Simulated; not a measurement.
# AlGaN2: symmetry broken, then relaxed, part 4 of 4

The task, for AlGaN2: disturb the structure and relax it again.

DFT LDA, scalar-relativistic, plane waves, PAW.

**9. Relaxation of the disturbed structure**

The input, input.yaml:

```yaml
crystal:
  lattice:
    - [3.1194020531, 0.0, 0.0]
    - [-1.5597010265, 2.7014814226, 0.0]
    - [0.0, 0.0, 5.0520926778]
  atoms:
    - { symbol: Al, position: [0.0043556015, -0.0009886822, 0.9991120941] }
    - { symbol: Ga, position: [0.6635962856, 0.3311593449, 0.4958069098] }
    - { symbol: "N", position: [0.6701796566, 0.3347841224, 0.1092572369] }
    - { symbol: "N", position: [-0.0047982104, 0.0017118816, 0.6322237692] }
basis:
  ecutwfc: 420
kpoints:
  mp_grid: { grid: [12, 12, 4] }
hamiltonian:
  xc: lda
scf:
  occupations: { method: gaussian, width: 0.05 }
output:
  forces: true
  stress: true
  eigenvalues: true
relax:
  adjacent_minimum: "off"
  f_tol: 0.01
  max_steps: 80
  cell: { stress_tol: 0.1 }
```

Started as:

```console
$ dft run input.yaml --threads 1 --pin off --max-ram 2560MiB --backend cpu --events-out ev --progress --plain --runs-dir out
```

Log:

```text
Warning: RAYON_NUM_THREADS=1 ignored (pool sized by the plan → 1); use --threads N
Engine: dft, x86_64-unknown-linux-gnu
Pseudopotentials: kind: paw
Pseudopotential: Al, paw, valence charge 3, recommended cutoff 420 eV (normal), Al.paw
Pseudopotential: Ga, paw, valence charge 13, recommended cutoff 420 eV (normal), Ga.paw
Pseudopotential: N, paw, valence charge 5, recommended cutoff 420 eV (normal), N.paw
Functional definition: SPW92
  exchange = slater_x
  correlation = pw_c
Crystal: 4 atoms, lattice volume = 42.574 Å³
Basis set: ecut = 420 eV, 833 PW (Γ)
Bands: 17, of which v1, the nominal top of the filled ones, is band 13 counted from 1 (12 counted from 0)
Symmetry: 1 space group operations
Space group: P1 (ITA 1), of the structure as read, at distance tolerance 3.5e-5 Å
k-points: 292 of 576 (time reversal used)
Non-local potential: Al, projectors of the file, l = 0: 2, l = 1: 2, l = 2: 1
Non-local potential: Ga, projectors of the file, l = 0: 2, l = 1: 2, l = 2: 3, l = 3: 1
Non-local potential: N, projectors of the file, l = 0: 2, l = 1: 2, l = 2: 1
PAW form: soft (Blöchl's): semilocal exchange-correlation on the pseudo side does not see the compensation charge
PAW frozen core: Al, regenerated for the run's functional, and the local potential with it (the file was generated under x = pbe(κ = 0.804, μ = 0.2195149727645171), c = pbe(β = 0.06672455060314922))
PAW frozen core: Ga, regenerated for the run's functional, and the local potential with it (the file was generated under x = pbe(κ = 0.804, μ = 0.2195149727645171), c = pbe(β = 0.06672455060314922))
PAW frozen core: N, regenerated for the run's functional, and the local potential with it (the file was generated under x = pbe(κ = 0.804, μ = 0.2195149727645171), c = pbe(β = 0.06672455060314922))
PAW one-centre angular grid: Al, 110 points (default); XC on 64 Gauss nodes
PAW one-centre angular grid: Ga, 590 points (default); XC on 64 Gauss nodes
PAW one-centre angular grid: N, 110 points (default); XC on 64 Gauss nodes
Initial density: superposition of atomic densities (neutral atoms: chi_scale 0, normalization atom), corrected by the library's trained network
Initial wavefunctions: pseudopotential atomic-orbital guess
Functional: x = slater, c = lda
SCF iter   1: F=—  HF=-4971.922909 eV  |F-HF|=—  |Δ(HF+E_count)|=         —  Δρ=1.19e-2  dr2=6.37e-2  ethr=1.77e-3  ⟨swp⟩=5.1  Hψ=24781  notcnv=0
preconditioner: auto → none  [insulator: Δε(μ)=2.953 eV  Ē_g=15.670 eV  σ=0.050 eV  W_gap=1.00  n_scr=10 (ndim 8)  ℏωp=29.0 eV  f_vac=0.000  D(μ)=0.00/eV (n_scr^D=0)  ε∞_Penn≈4.4]
SCF iter   2: F=—  HF=-4971.904708 eV  |F-HF|=—  |Δ(HF+E_count)|=   1.82e-2  Δρ=3.15e-3  dr2=3.32e-3  ethr=2.45e-4  ⟨swp⟩=2.6  Hψ=9406  notcnv=0
SCF iter   3: F=—  HF=-4971.903563 eV  |F-HF|=—  |Δ(HF+E_count)|=   1.15e-3  Δρ=1.13e-3  dr2=2.28e-4  ethr=1.28e-5  ⟨swp⟩=2.3  Hψ=7050  notcnv=0
SCF iter   4: F=—  HF=-4971.903496 eV  |F-HF|=—  |Δ(HF+E_count)|=   6.69e-5  Δρ=1.99e-4  dr2=1.65e-5  ethr=8.77e-7  ⟨swp⟩=2.0  Hψ=8656  notcnv=0
SCF iter   5: F=—  HF=-4971.903480 eV  |F-HF|=—  |Δ(HF+E_count)|=   1.56e-5  Δρ=5.52e-5  dr2=6.50e-7  ethr=6.35e-8  ⟨swp⟩=2.0  Hψ=8743  notcnv=0
SCF iter   6: F=-4971.903480 eV  HF=-4971.903480 eV  |F-HF|=9.36e-8  |Δ(HF+E_count)|=   3.11e-8  Δρ=9.62e-6  dr2=8.21e-8  ethr=3.85e-10  ⟨swp⟩=5.2  Hψ=23859  notcnv=0
SCF 1 converged in 6 iterations: F = -4971.903480 eV  dr2 = 8.21e-8
relax step   1: F+E_penalty+E_count = -4971.90348024 eV  Δ(F+E_penalty+E_count) = +0.000e0 eV  max|allowed force component| = 7.584e-1 eV/Å  Δτ_max = 0.0000 Å  P = +0.016 GPa  Ω = 42.574 Å³  (6 SCF iters, dr2 threshold 1.00e-7 eV, accepted)
Crystal: 4 atoms, lattice volume = 42.557 Å³
Initial density: handed on by an earlier stage of this run
Initial wavefunctions: those handed on with the density
iter 1 solved again at ethr=7.47e-6 eV; its pass at ethr=3.10e-3 eV (dr2=1.94e-3 eV) is discarded
SCF iter   1: F=—  HF=-4971.918296 eV  |F-HF|=—  |Δ(HF+E_count)|=         —  Δρ=2.42e-3  dr2=2.01e-3  ethr=7.47e-6  ⟨swp⟩=1.0  Hψ=25013  notcnv=0
preconditioner: auto → none  [insulator: Δε(μ)=3.062 eV  Ē_g=15.716 eV  σ=0.050 eV  W_gap=1.00  n_scr=10 (ndim 8)  ℏωp=29.0 eV  f_vac=0.000  D(μ)=0.00/eV (n_scr^D=0)  ε∞_Penn≈4.4]
SCF iter   2: F=—  HF=-4971.917627 eV  |F-HF|=—  |Δ(HF+E_count)|=   6.70e-4  Δρ=9.12e-4  dr2=2.04e-4  ethr=7.47e-6  ⟨swp⟩=2.0  Hψ=6713  notcnv=0
SCF iter   3: F=—  HF=-4971.917574 eV  |F-HF|=—  |Δ(HF+E_count)|=   5.22e-5  Δρ=3.89e-4  dr2=2.62e-5  ethr=7.84e-7  ⟨swp⟩=3.0  Hψ=8716  notcnv=0
SCF iter   4: F=—  HF=-4971.917570 eV  |F-HF|=—  |Δ(HF+E_count)|=   4.10e-6  Δρ=6.87e-5  dr2=6.76e-7  ethr=1.01e-7  ⟨swp⟩=3.0  Hψ=8863  notcnv=0
iter 5 did not close the SCF: its close was put off for the readings that it lacked (scf_convergence_deferred on its scf_iter line)
SCF iter   5: F=-4971.917571 eV  HF=-4971.917571 eV  |F-HF|=1.41e-7  |Δ(HF+E_count)|=   3.02e-7  Δρ=2.10e-5  dr2=8.80e-8  ethr=2.60e-9  ⟨swp⟩=2.0  Hψ=8746  notcnv=0
SCF iter   6: F=-4971.917571 eV  HF=-4971.917571 eV  |F-HF|=2.76e-9  |Δ(HF+E_count)|=   3.89e-8  Δρ=4.72e-6  dr2=3.24e-9  ethr=3.39e-10  ⟨swp⟩=2.1  Hψ=17709  notcnv=0
SCF 2 converged in 6 iterations: F = -4971.917571 eV  dr2 = 3.24e-9
relax step   2: F+E_penalty+E_count = -4971.91757064 eV  Δ(F+E_penalty+E_count) = -1.409e-2 eV  max|allowed force component| = 3.580e-1 eV/Å  Δτ_max = 0.0171 Å  P = +0.094 GPa  Ω = 42.557 Å³  energy of the carried Pulay correction = +7.232e-5 eV  (6 SCF iters, dr2 threshold 4.00e-7 eV, accepted)
Crystal: 4 atoms, lattice volume = 42.564 Å³
iter 1 solved again at ethr=5.69e-6 eV; its pass at ethr=3.10e-3 eV (dr2=1.48e-3 eV) is discarded
SCF iter   1: F=—  HF=-4971.922261 eV  |F-HF|=—  |Δ(HF+E_count)|=         —  Δρ=1.73e-3  dr2=1.57e-3  ethr=5.69e-6  ⟨swp⟩=1.0  Hψ=25019  notcnv=0
preconditioner: auto → none  [insulator: Δε(μ)=3.077 eV  Ē_g=15.729 eV  σ=0.050 eV  W_gap=1.00  n_scr=10 (ndim 8)  ℏωp=29.0 eV  f_vac=0.000  D(μ)=0.00/eV (n_scr^D=0)  ε∞_Penn≈4.4]
SCF iter   2: F=—  HF=-4971.921747 eV  |F-HF|=—  |Δ(HF+E_count)|=   5.13e-4  Δρ=6.04e-4  dr2=1.35e-4  ethr=5.69e-6  ⟨swp⟩=2.0  Hψ=6676  notcnv=0
SCF iter   3: F=—  HF=-4971.921712 eV  |F-HF|=—  |Δ(HF+E_count)|=   3.58e-5  Δρ=2.79e-4  dr2=1.56e-5  ethr=5.18e-7  ⟨swp⟩=2.2  Hψ=7114  notcnv=0
SCF iter   4: F=—  HF=-4971.921709 eV  |F-HF|=—  |Δ(HF+E_count)|=   2.97e-6  Δρ=9.15e-5  dr2=1.60e-6  ethr=5.99e-8  ⟨swp⟩=2.3  Hψ=8806  notcnv=0
iter 5 did not close the SCF: its close was put off for the readings that it lacked (scf_convergence_deferred on its scf_iter line)
SCF iter   5: F=-4971.921708 eV  HF=-4971.921708 eV  |F-HF|=5.60e-8  |Δ(HF+E_count)|=   2.35e-7  Δρ=1.87e-5  dr2=6.45e-8  ethr=6.14e-9  ⟨swp⟩=2.2  Hψ=8576  notcnv=0
SCF iter   6: F=-4971.921708 eV  HF=-4971.921708 eV  |F-HF|=7.82e-11  |Δ(HF+E_count)|=   1.27e-8  Δρ=3.80e-6  dr2=1.95e-9  ethr=2.48e-10  ⟨swp⟩=2.1  Hψ=16354  notcnv=0
SCF 3 converged in 6 iterations: F = -4971.921708 eV  dr2 = 1.95e-9
relax step   3: F+E_penalty+E_count = -4971.92170846 eV  Δ(F+E_penalty+E_count) = -4.138e-3 eV  max|allowed force component| = 5.070e-2 eV/Å  Δτ_max = 0.0143 Å  P = +0.048 GPa  Ω = 42.564 Å³  energy of the carried Pulay correction = +4.215e-5 eV  (6 SCF iters, dr2 threshold 4.00e-7 eV, accepted)
Crystal: 4 atoms, lattice volume = 42.575 Å³
iter 1 solved again at ethr=1.07e-7 eV; its pass at ethr=3.10e-3 eV (dr2=2.79e-5 eV) is discarded
SCF iter   1: F=—  HF=-4971.921853 eV  |F-HF|=—  |Δ(HF+E_count)|=         —  Δρ=3.42e-4  dr2=2.90e-5  ethr=1.07e-7  ⟨swp⟩=2.0  Hψ=24236  notcnv=0
preconditioner: auto → none  [insulator: Δε(μ)=3.083 eV  Ē_g=15.721 eV  σ=0.050 eV  W_gap=1.00  n_scr=10 (ndim 8)  ℏωp=29.0 eV  f_vac=0.000  D(μ)=0.00/eV (n_scr^D=0)  ε∞_Penn≈4.4]
SCF iter   2: F=—  HF=-4971.921842 eV  |F-HF|=—  |Δ(HF+E_count)|=   1.16e-5  Δρ=1.24e-4  dr2=2.70e-6  ethr=1.07e-7  ⟨swp⟩=3.0  Hψ=8899  notcnv=0
SCF iter   3: F=—  HF=-4971.921841 eV  |F-HF|=—  |Δ(HF+E_count)|=   6.24e-7  Δρ=2.76e-5  dr2=2.75e-7  ethr=1.04e-8  ⟨swp⟩=2.0  Hψ=7990  notcnv=0
iter 4 did not close the SCF: its close was put off for the readings that it lacked (scf_convergence_deferred on its scf_iter line)
SCF iter   4: F=-4971.921841 eV  HF=-4971.921841 eV  |F-HF|=1.99e-9  |Δ(HF+E_count)|=   2.26e-8  Δρ=9.12e-6  dr2=2.54e-8  ethr=1.06e-9  ⟨swp⟩=2.0  Hψ=7969  notcnv=0
iter 5 did not close the SCF: its close was put off for the readings that it lacked (scf_convergence_deferred on its scf_iter line)
SCF iter   5: F=-4971.921841 eV  HF=-4971.921841 eV  |F-HF|=2.25e-10  |Δ(HF+E_count)|=   7.53e-9  Δρ=2.32e-6  dr2=1.37e-9  ethr=9.77e-11  ⟨swp⟩=2.1  Hψ=8135  notcnv=0
SCF iter   6: F=-4971.921841 eV  HF=-4971.921841 eV  |F-HF|=2.39e-10  |Δ(HF+E_count)|=  9.54e-10  Δρ=7.55e-7  dr2=1.20e-10  ethr=5.26e-12  ⟨swp⟩=1.0  Hψ=14892  notcnv=0
SCF 4 converged in 6 iterations: F = -4971.921841 eV  dr2 = 1.20e-10
relax step   4: F+E_penalty+E_count = -4971.92184095 eV  Δ(F+E_penalty+E_count) = -1.325e-4 eV  max|allowed force component| = 2.528e-2 eV/Å  Δτ_max = 0.0017 Å  P = -0.011 GPa  Ω = 42.575 Å³  energy of the carried Pulay correction = -6.029e-6 eV  (6 SCF iters, dr2 threshold 1.81e-7 eV, accepted)
Crystal: 4 atoms, lattice volume = 42.570 Å³
iter 1 solved again at ethr=4.60e-8 eV; its pass at ethr=3.10e-3 eV (dr2=1.20e-5 eV) is discarded
SCF iter   1: F=—  HF=-4971.921900 eV  |F-HF|=—  |Δ(HF+E_count)|=         —  Δρ=2.12e-4  dr2=1.23e-5  ethr=4.60e-8  ⟨swp⟩=2.7  Hψ=26224  notcnv=0
preconditioner: auto → none  [insulator: Δε(μ)=3.087 eV  Ē_g=15.722 eV  σ=0.050 eV  W_gap=1.00  n_scr=10 (ndim 8)  ℏωp=29.0 eV  f_vac=0.000  D(μ)=0.00/eV (n_scr^D=0)  ε∞_Penn≈4.4]
SCF iter   2: F=—  HF=-4971.921896 eV  |F-HF|=—  |Δ(HF+E_count)|=   4.36e-6  Δρ=7.93e-5  dr2=1.23e-6  ethr=4.60e-8  ⟨swp⟩=3.0  Hψ=8832  notcnv=0
SCF iter   3: F=—  HF=-4971.921895 eV  |F-HF|=—  |Δ(HF+E_count)|=   2.35e-7  Δρ=2.47e-5  dr2=1.78e-7  ethr=4.71e-9  ⟨swp⟩=2.5  Hψ=7636  notcnv=0
iter 4 did not close the SCF: its close was put off for the readings that it lacked (scf_convergence_deferred on its scf_iter line)
SCF iter   4: F=-4971.921895 eV  HF=-4971.921895 eV  |F-HF|=3.17e-9  |Δ(HF+E_count)|=   2.09e-8  Δρ=6.60e-6  dr2=8.05e-9  ethr=6.84e-10  ⟨swp⟩=3.0  Hψ=8638  notcnv=0
iter 5 did not close the SCF: its close was put off for the readings that it lacked (scf_convergence_deferred on its scf_iter line)
SCF iter   5: F=-4971.921895 eV  HF=-4971.921895 eV  |F-HF|=3.33e-10  |Δ(HF+E_count)|=   5.04e-9  Δρ=1.35e-6  dr2=3.50e-10  ethr=3.10e-11  ⟨swp⟩=2.0  Hψ=8337  notcnv=0
SCF iter   6: F=-4971.921895 eV  HF=-4971.921895 eV  |F-HF|=7.37e-11  |Δ(HF+E_count)|=  4.82e-11  Δρ=5.03e-7  dr2=4.58e-11  ethr=1.35e-12  ⟨swp⟩=1.0  Hψ=14903  notcnv=0
SCF 5 converged in 6 iterations: F = -4971.921895 eV  dr2 = 4.58e-11
relax step   5: F+E_penalty+E_count = -4971.92189526 eV  Δ(F+E_penalty+E_count) = -5.431e-5 eV  max|allowed force component| = 3.045e-3 eV/Å  Δτ_max = 0.0013 Å  P = +0.012 GPa  Ω = 42.570 Å³  energy of the carried Pulay correction = +1.572e-5 eV  (6 SCF iters, dr2 threshold 3.99e-8 eV, accepted)
Initial wavefunctions: pseudopotential atomic-orbital guess (no wavefunctions were taken with the density)
iter 1 solved again at ethr=3.97e-8 eV; its pass at ethr=3.10e-3 eV (dr2=1.03e-5 eV) is discarded
SCF iter   1: F=—  HF=-4971.921868 eV  |F-HF|=—  |Δ(HF+E_count)|=         —  Δρ=1.62e-6  dr2=2.24e-10  ethr=3.97e-8  ⟨swp⟩=3.0  Hψ=38768  notcnv=0
eigensolver tolerance schedule: the retry pair's looser diagonalisation over-reported the residual by 45974.64 of it (diagonalisation noise at 1.43 of the residual, at the tolerance the schedule requests for it); recorded, not acted on — ethr = c·dr2/N_el stays at c = 1.0e-1
SCF iter   2: F=—  HF=-4971.921867 eV  |F-HF|=—  |Δ(HF+E_count)|=   8.17e-7  Δρ=7.77e-7  dr2=5.36e-11  ethr=1.00e-12  ⟨swp⟩=3.0  Hψ=10167  notcnv=0
iter 3 did not close the SCF: its close was put off for the readings that it lacked (scf_convergence_deferred on its scf_iter line)
SCF iter   3: F=-4971.921867 eV  HF=-4971.921867 eV  |F-HF|=9.09e-12  |Δ(HF+E_count)|=  2.36e-11  Δρ=3.58e-7  dr2=7.14e-12  ethr=1.00e-12  ⟨swp⟩=1.0  Hψ=4964  notcnv=0
iter 4 did not close the SCF: its close was put off for the readings that it lacked (scf_convergence_deferred on its scf_iter line)
SCF iter   4: F=-4971.921867 eV  HF=-4971.921867 eV  |F-HF|=0.00e0  |Δ(HF+E_count)|=  9.09e-12  Δρ=5.21e-8  dr2=1.21e-12  ethr=1.00e-12  ⟨swp⟩=1.0  Hψ=4964  notcnv=0
iter 5 did not close the SCF: its close was put off for the readings that it lacked (scf_convergence_deferred on its scf_iter line)
SCF iter   5: F=-4971.921867 eV  HF=-4971.921867 eV  |F-HF|=9.09e-13  |Δ(HF+E_count)|=  9.09e-13  Δρ=1.47e-8  dr2=8.03e-14  ethr=1.00e-12  ⟨swp⟩=1.0  Hψ=4964  notcnv=0
iter 6 did not close the SCF: its close was put off for the readings that it lacked (scf_convergence_deferred on its scf_iter line)
SCF iter   6: F=-4971.921867 eV  HF=-4971.921867 eV  |F-HF|=0.00e0  |Δ(HF+E_count)|=  9.09e-13  Δρ=4.83e-9  dr2=1.35e-14  ethr=1.00e-12  ⟨swp⟩=1.0  Hψ=4964  notcnv=0
SCF iter   7: F=-4971.921867 eV  HF=-4971.921867 eV  |F-HF|=0.00e0  |Δ(HF+E_count)|=    0.00e0  Δρ=1.30e-9  dr2=3.74e-16  ethr=1.00e-12  ⟨swp⟩=1.0  Hψ=11096  notcnv=0
SCF 6 converged in 7 iterations: F = -4971.921867 eV  dr2 = 3.74e-16
relax step   6: F+E_penalty+E_count = -4971.92186697 eV  Δ(F+E_penalty+E_count) = +2.829e-5 eV  max|allowed force component| = 3.066e-3 eV/Å  Δτ_max = 0.0000 Å  P = +0.015 GPa  Ω = 42.570 Å³  stress off target by 2.84e-2 GPa  SCF on the basis re-selected at this cell (its energy is not comparable with the rows above)  (7 SCF iters)
basis re-selected at this cell: Δ(F+E_penalty+E_count) = +2.829e-5 eV, ΔP = +0.003 GPa vs the last step (what re-selecting the basis moved, of the pressure what is left beyond the Pulay correction that the steps carried, after the strain that the cell walked since its last selection, with what the two solves' SCF thresholds leave and, on support functions, any second-order correction that the steps lacked; it is no measure of the basis error at this ecutwfc). This SCF's stress stands 2.84e-2 GPa from its target on what of the cell is left free (relax.cell.stress_tol is 1.00e-1 GPa) and its largest allowed force component is 3.07e-3 eV/Å (relax.f_tol is 1.00e-2 eV/Å): within both
SCF converged after 7 iterations
Free energy (F): -4971.921867 eV
Harris-Foulkes:  -4971.921867 eV  (|F-HF|=0.00e0)
Internal energy: -4971.921867 eV  (E = F + TS)
E sigma→0 (E₀):  -4971.921867 eV
Fermi energy:    10.094265 eV
--- Per-component energies (eV) ---
  E_band       = 0.867040
  E_kinetic    = 407.671503
  E_local      = -2546.752852  (includes V_loc(G=0)·N_el)
  E_nonlocal   = 535.412601
  E_hartree    = 1156.407789
  E_xc         = -229.061090
  E_vxc        = -242.601810  (∫ρ·V_xc dr)
  E_paw        = -2597.185594  (= ΣΔE_a)
  E_vpaw       = -465.678048  (= ΣTr[D̂ρ^β])
  E_aug_tail   = 0.000068  (compensation charges beyond the density's cutoff)
  E_ewald      = -1700.358578
  E_core_change = 1.944285  (= ΣΔE_core)
  E_smearing   = -0.000000  (= −TS)
  E_closure    = 0.000000  (closes the sum)
  Σ components = -4971.921867   (vs F -4971.921867, Δ=0.00e0)
--- Forces (eV/Å), atoms counted from 1 ---
  atom   1  Al     0.00081284    -0.00076916    -0.00142346
  atom   2  Ga     0.00127974    -0.00125127     0.00306797
  atom   3  N     -0.00088064     0.00085219    -0.00184004
  atom   4  N     -0.00121196     0.00116825     0.00020425
  max |Σ_I F_I| component: 8.72e-6 eV/Å
--- Stress (GPa, compression-positive) ---
        0.007841      -0.000997      -0.002885
       -0.000997       0.010432       0.001817
       -0.002885       0.001815       0.027812
  P = ⅓ Tr σ = 0.0154 GPa (0.154 kbar)
--- Band table (eV; the first three rows and the last of 292) ---
  k-point 0: bands = ["-7.1754", "-5.8776", "-4.7546", "-4.7545", "-4.4609", "-4.4609", "-3.5444", "1.7549", "7.4134", "7.4136", "8.4367", "8.5502", "8.5507", "11.6375", "14.1910", "18.3155", "19.0900"]
  k-point 1: bands = ["-6.9810", "-5.9573", "-4.7547", "-4.7546", "-4.4616", "-4.4616", "-3.9854", "2.7040", "7.1693", "7.5036", "7.5037", "8.4537", "8.4542", "12.6277", "14.3247", "17.9555", "19.0553"]
  k-point 2: bands = ["-6.6739", "-6.1430", "-4.7548", "-4.7547", "-4.4623", "-4.4623", "-4.3762", "4.2841", "5.4368", "7.6171", "7.6174", "8.3332", "8.3338", "13.5960", "14.3608", "17.5787", "18.1569"]
  k-point 291: bands = ["-6.1050", "-5.2357", "-4.6485", "-4.5958", "-4.4012", "-3.8161", "-2.9955", "1.7743", "2.6998", "6.5461", "6.6376", "6.8740", "7.0846", "13.0674", "13.6312", "16.3717", "17.5700"]
--- Relaxed structure (5 steps of the walk, 5 accepted, 1 SCFs on fresh bases) ---
  F+E_penalty+E_count = -4971.92186697 eV   max|allowed force component| = 3.066e-3 eV/Å   (the final SCF, on the basis selected at the relaxed cell)
  cell:  # Å, volume = 42.5702 Å³
    - [3.1191305031544196, 2.9816024699345586e-5, -7.272982418896e-6]
    - [-1.5595394300923848, 2.7012313009457616, 2.2171579202427314e-5]
    - [-1.1779110418856516e-5, 3.466282668054593e-5, 5.052521618884881]
  atoms:
    - { symbol: Al, position: [-1.896574330081017e-6, 5.516845242266469e-6, 0.9995079960891047] }
    - { symbol: Ga, position: [0.6666583192523409, 0.3333560850908282, 0.4971630480771976] }
    - { symbol: N, position: [0.6666685906575618, 0.333316922426905, 0.1128799676628406] }
    - { symbol: N, position: [8.319964427588325e-6, -1.1857662975348877e-5, 0.6268489981708576] }
```

It took 4.1 min on 1 thread of Intel Xeon at 2.50GHz (Skylake/Cascade Lake), shared host; peak memory 0.55 GiB.

The steps of the relaxation:

| step | energy from step 1 (eV/cell) | largest force component (eV/Å) | pressure (GPa) | volume (Å³) |
| --- | --- | --- | --- | --- |
| 1 | 0.0000 | 0.7584 | 0.02 | 42.57 |
| 2 | -0.0141 | 0.3580 | 0.09 | 42.56 |
| 3 | -0.0182 | 0.0507 | 0.05 | 42.56 |
| 4 | -0.0184 | 0.0253 | -0.01 | 42.58 |
| 5 | -0.0184 | 0.0030 | 0.01 | 42.57 |
| 6 | -0.0184 | 0.0031 | 0.02 | 42.57 |

Step 1 is the start. Step 6 repeats the geometry before it on a plane-wave basis chosen anew for that cell, so its energy need not be comparable with the rows above.

|  | before | after | change |
| --- | --- | --- | --- |
| a (Å) | 3.119 | 3.119 | 0.0 % |
| b (Å) | 3.119 | 3.119 | 0.0 % |
| c (Å) | 5.052 | 5.053 | 0.0 % |
| volume (Å³/atom) | 10.64 | 10.64 | 0.0 % |
| shortest distance (Å) | 1.854 | 1.883 | +1.6 % |
| space group (0.01 Å) | P1 | P3m1 | changed |

**10. Outcome**

The summary covers parts 1 to 4. Changes of volume or cell count from the first structure of part 1.

| quantity | value |
| --- | --- |
| cost of the disturbance (symmetry broken, then relaxed, step 3) | 9.7 meV/atom |
| end of the relaxation, from the reference (symmetry broken, then relaxed, step 3) | +0.0 meV/atom |
| final space group (symmetry broken, then relaxed, step 3) | P3m1 (tolerance 0.05 Å; reference P3m1) |
| volume change (symmetry broken, then relaxed, step 3) | -0.00 % |
| cost of the disturbance (symmetry broken, then relaxed, step 7) | 4.6 meV/atom |
| end of the relaxation, from the reference (symmetry broken, then relaxed, step 7) | +0.0 meV/atom |
| final space group (symmetry broken, then relaxed, step 7) | P3m1 (tolerance 0.05 Å; reference P3m1) |
| volume change (symmetry broken, then relaxed, step 7) | -0.01 % |

Symmetry broken, then relaxed, step 3: the relaxation returns to the undisturbed structure, within 1.5 meV/atom: a sign of a true local minimum against this disturbance. Symmetry broken, then relaxed, step 7: the relaxation returns to the undisturbed structure, within 1.5 meV/atom: a sign of a true local minimum against this disturbance.
